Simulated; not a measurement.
# TaN: response to strain, part 2 of 2

Aim: deform TaN (zz strain of +3 %) and compute stress, forces and field gradients with LAPW, PAW and all-electron datasets made for the crystal.

DFT PBEsol; a database cell (COD). «Crystal datasets» are all-electron PAW datasets made for this crystal. Earlier steps stand in the parts before.

## 5. All-electron PAW on datasets made for the crystal

The input, input.yaml:

```yaml
crystal:
  lattice:
    - [2.9379988584, 0.0, 0.0]
    - [-1.4689994292, 2.5443816477, 0.0]
    - [0.0, 0.0, 2.96949]
  atoms:
    - { symbol: Ta, position: [0.3333333333, 0.6666666667, 0.5] }
    - { symbol: "N", position: [0.0, 0.0, 0.0] }
kpoints:
  mp_grid: { grid: [12, 12, 10] }
scf:
  occupations: { method: fermi_dirac, width: 0.02 }
hamiltonian:
  xc: pbesol
  pseudopotentials: { kind: all_electron, datasets: crystal }
output:
  forces: true
  stress: true
  eigenvalues: true
  efg: { contact_densities: true }
```

Started as:

```sh
$ dft run input.yaml --threads 1 --pin off --max-ram 3072MiB --backend cpu --events-out ev --progress --plain --runs-dir out
```

The program printed:

```text
hamiltonian.pseudopotentials.datasets: crystal makes datasets for this crystal and solves the spheres of its atoms anew in each pass: cutoff 460.0 eV, the density's 1840.0 eV; for an error of 0.50 meV an atom under PBE, 1.0 meV for the cell; an energy difference from a run of another recipe may be off by several times the error for the cell, under r2SCAN by more, where some 0.1 meV an atom stays at smaller errors; N in spheres of 0.921 Å, 5 of its electrons in bands; Ta in spheres of 1.328 Å, 27 of its electrons in bands
band count auto-derived: 22 (N_el = 32.0; filled up to band 16; 20 by the electrons, moments and atoms)
Ta: output.efg is read without spin–orbit coupling, which moves field gradients at and beside such atoms by some per cent and up to a factor of two; PAW files take it under magnetization.noncollinear and magnetization.spin_orbit
Engine: dft
Pseudopotentials: kind: all_electron
Pseudopotential: Ta, paw, valence charge 27, recommended cutoff 460 eV (normal), Koelling and Harmon's equation, gaussian nucleus
Pseudopotential: N, paw, valence charge 5, recommended cutoff 460 eV (normal), Koelling and Harmon's equation, gaussian nucleus
Functional definition: PBEsol
  exchange = pbesol_x
  correlation = pbesol_c
Crystal: 2 atoms, lattice volume = 22.198 Å³
Basis set: ecut = 460 eV, 527 PW (Γ), exchange–correlation on 48×48×48 points (8 copies of the dense FFT grid, shifted against one another)
Bands: 22, of which v1, the nominal top of the filled ones, is band 16 counted from 1 (15 counted from 0)
Symmetry: 12 space group operations
Space group: P-6m2 (ITA 187), of the structure as read, at distance tolerance 2.8e-5 Å
k-points: 114 of 1440 (time reversal used)
Non-local potential: Ta, projectors of the file, l = 0: 2, l = 1: 2, l = 2: 1, l = 3: 2
Non-local potential: N, projectors of the file, l = 0: 1, l = 1: 1
PAW form: soft (Blöchl's): semilocal exchange-correlation on the pseudo side does not see the compensation charge
PAW one-centre angular grid: Ta, 590 points (default); XC on its mesh's 1811 points in the sphere
PAW one-centre angular grid: N, 110 points (default); XC on its mesh's 1929 points in the sphere
Initial density: superposition of atomic densities (neutral atoms: chi_scale 0, normalization atom)
Initial wavefunctions: pseudopotential atomic-orbital guess
Functional: x = pbesol(κ = 0.804, μ = 0.12345679012345678), c = pbesol(β = 0.046)
iter 1 solved again at ethr=2.90e-2 eV; its pass at ethr=1.00e-1 eV (dr2=9.28e0 eV) is discarded
SCF iter   1: F=—  HF=-425932.863114 eV  |F-HF|=—  |Δ(HF+E_count)|=         —  Δρ=1.77e-1  dr2=8.98e0  ethr=2.90e-2  ⟨swp⟩=2.0  Hψ=12838  notcnv=0
preconditioner: auto → none  [insulator: Δε(μ)=0.078 eV  Ē_g=23.960 eV  σ=0.020 eV  W_gap=0.67  n_scr=8 (ndim 8)  ℏωp=43.2 eV  f_vac=0.000  D(μ)=0.06/eV (n_scr^D=0)  ε∞_Penn≈4.2]
SCF iter   2: F=—  HF=-425931.828420 eV  |F-HF|=—  |Δ(HF+E_count)|=    1.03e0  Δρ=1.60e-1  dr2=5.56e0  ethr=2.81e-2  ⟨swp⟩=3.2  Hψ=6263  notcnv=0  defer=2
iter 3 solved again at ethr=5.11e-4 eV; its pass at ethr=1.74e-2 eV (dr2=1.64e-1 eV) is discarded
SCF iter   3: F=—  HF=-425930.611205 eV  |F-HF|=—  |Δ(HF+E_count)|=    1.22e0  Δρ=2.88e-2  dr2=1.65e-1  ethr=5.11e-4  ⟨swp⟩=2.0  Hψ=10903  notcnv=0
SCF iter   4: F=—  HF=-425930.577454 eV  |F-HF|=—  |Δ(HF+E_count)|=   3.38e-2  Δρ=7.20e-3  dr2=8.14e-3  ethr=5.11e-4  ⟨swp⟩=3.1  Hψ=6006  notcnv=0
SCF iter   5: F=—  HF=-425930.576337 eV  |F-HF|=—  |Δ(HF+E_count)|=   1.12e-3  Δρ=1.41e-3  dr2=2.32e-4  ethr=2.54e-5  ⟨swp⟩=2.5  Hψ=6671  notcnv=0
SCF iter   6: F=—  HF=-425930.577736 eV  |F-HF|=—  |Δ(HF+E_count)|=   1.40e-3  Δρ=1.44e-3  dr2=7.04e-4  ethr=7.26e-7  ⟨swp⟩=3.0  Hψ=7165  notcnv=0
SCF iter   7: F=—  HF=-425930.577569 eV  |F-HF|=—  |Δ(HF+E_count)|=   1.66e-4  Δρ=3.18e-4  dr2=3.17e-5  ethr=7.26e-7  ⟨swp⟩=3.0  Hψ=4758  notcnv=0
SCF iter   8: F=—  HF=-425930.577494 eV  |F-HF|=—  |Δ(HF+E_count)|=   7.52e-5  Δρ=9.57e-5  dr2=3.09e-6  ethr=9.90e-8  ⟨swp⟩=2.0  Hψ=5939  notcnv=0
SCF iter   9: F=-425930.577493 eV  HF=-425930.577493 eV  |F-HF|=5.12e-9  |Δ(HF+E_count)|=   8.26e-7  Δρ=5.38e-6  dr2=7.69e-9  ethr=9.65e-9  ⟨swp⟩=3.0  Hψ=4493  notcnv=0
SCF 1 converged in 9 iterations: F = -425930.577493 eV  dr2 = 7.69e-9
  Residual-converged pass: ⟨swp⟩=3.0  Hψ=5771  notcnv=0  max |occ|·‖R‖ = 5.2e-6 eV (tolerance 5.3e-6 eV)  dr2=7.23e-9  dr2_onsite=4.15e-9  max |Δocc| = 2.2e-11
SCF converged after 9 iterations
Free energy (F): -425930.577493 eV
Harris-Foulkes:  -425930.577493 eV  (|F-HF|=5.12e-9)
Internal energy: -425930.577401 eV  (E = F + TS)
E sigma→0 (E₀):  -425930.577447 eV
Entropy (-TS):   -0.000092 eV (-0.046 meV/atom)
Past the cutoff: the bands carry plane waves up to 1.75 times it, of which those up to 1.5 times it add -0.000302 eV an atom, each by itself; the spheres take 0.000237 eV an atom off the energy for waves past 1.75 times it
By the cutoff:   a pressure is off by up to 0.008 GPa (1.2 times the spheres' own share and the shells' term, over an atom's volume, and 0.004 GPa: a bound that held against runs at twice the plane waves)
Past the cutoffs: a stress includes 0.0033 GPa for waves and charges beyond them, in addition to the slope of what the spheres take
In the spheres:  the bands' charges fall short by 4.1e-7 e at most (sound up to 1e-3)
Fermi energy:    24.555536 eV
--- Per-component energies (eV) ---
  The terms above E_closure are by the made datasets' own strengths, without shells solved beside the bands.
--- Forces (eV/Å), atoms counted from 1 ---
  atom   1  Ta     0.00000000     0.00000000     0.00000000
  atom   2  N      0.00000000    -0.00000000     0.00000000
  max |Σ_I F_I| component: 1.48e-16 eV/Å
--- Stress (GPa, compression-positive) ---
       -8.373732      -0.000000      -0.000000
       -0.000000      -8.373732      -0.000000
       -0.000000      -0.000000     -27.344187
  P = ⅓ Tr σ = -14.6972 GPa (-146.972 kbar)
--- PAW observables at the nuclei: V_zz in 10²¹ V/m², potentials from the cell's mean, atoms counted from 1 ---
  atom   1  Ta V_zz =    +8.278672   η = 0.0000   by run symmetry: allowed
            electrostatic potential = -14497.234939 V   contact ρ = 8140159.392498 e/Å³
  atom   2  N  V_zz =    +0.615748   η = 0.0000   by run symmetry: allowed
            electrostatic potential = -527.371292 V   contact ρ = 1404.432655 e/Å³
--- Band table (eV; the first three rows and the last of 114) ---
  k-point 0: bands = ["-44.0121", "-10.4188", "-10.0759", "-10.0759", "4.2173", "4.2248", "4.2248", "4.2347", "4.2347", "4.2397", "4.3159", "7.0411", "20.2729", "20.2729", "20.2950", "21.4319", "26.7029", "27.7672", "27.7672", "28.2504"]
  k-point 1: bands = ["-44.0088", "-10.4916", "-10.0702", "-10.0702", "4.2193", "4.2234", "4.2234", "4.2357", "4.2372", "4.2372", "4.3160", "7.2271", "19.5058", "20.3495", "20.3495", "22.0953", "26.8191", "26.8191", "27.0524", "28.8820"]
  k-point 2: bands = ["-44.0001", "-10.6779", "-10.0554", "-10.0554", "4.2198", "4.2198", "4.2216", "4.2273", "4.2434", "4.2434", "4.3160", "7.7408", "18.1725", "20.5549", "20.5549", "23.2563", "25.7181", "25.7181", "27.9168", "29.0642"]
  k-point 113: bands = ["-43.8942", "-10.8603", "-10.7053", "-10.6440", "4.1919", "4.2292", "4.2317", "4.2397", "4.2401", "4.2525", "4.2946", "9.1031", "16.5750", "18.1163", "20.5838", "24.0197", "28.7847", "29.2999", "30.7814", "31.6790"]
```

Wall time 21 s (1 thread of Intel Xeon Platinum 8488C (Sapphire Rapids), shared host); peak memory 0.77 GiB.

Read from it: pressure -14.70 GPa; no gap; Vzz Ta1 8.28 (η = 0.00), N2 0.62 (η = 0.00) (10²¹ V/m²).

## 6. Stress and forces compared

Stress (GPa, compression positive):

```csv
method,xx,yy,zz,yz,xz,xy
LAPW,-8.37,-8.37,-27.34,0.00,0.00,0.00
PAW,-8.54,-8.54,-27.56,0.00,0.00,0.00
crystal datasets,-8.37,-8.37,-27.34,0.00,0.00,0.00
```

```
          method  pressure (GPa)  Vzz Ta1 (10²¹ V/m²)  Vzz N2 (10²¹ V/m²)  SCF cycles, all passes
            LAPW          -14.70                    –                   –                       8
             PAW          -14.88                 7.75                0.64                       6
crystal datasets          -14.70                 8.28                0.62                       9
```

## 7. Results

This closing draws on all 2 parts.

| quantity | value |
| --- | --- |
| pressure | LAPW -14.70, PAW -14.88, crystal datasets -14.70 GPa |
| largest shear or deviatoric stress (LAPW) | 12.65 GPa |

**Reading.** The largest part of the stress beyond the pressure is 12.65 GPa in size, in the zz component; the atoms are carried along and not relaxed. No run of the undeformed cell stands beside it, so the pressure holds what the given cell had before the change. PAW: stress within 0.22 GPa of LAPW. Crystal datasets: stress within 0.01 GPa of LAPW. Spin-orbit coupling is left out, though the cell holds Ta; in elements this heavy it can shift bands and gaps by tenths of an eV.
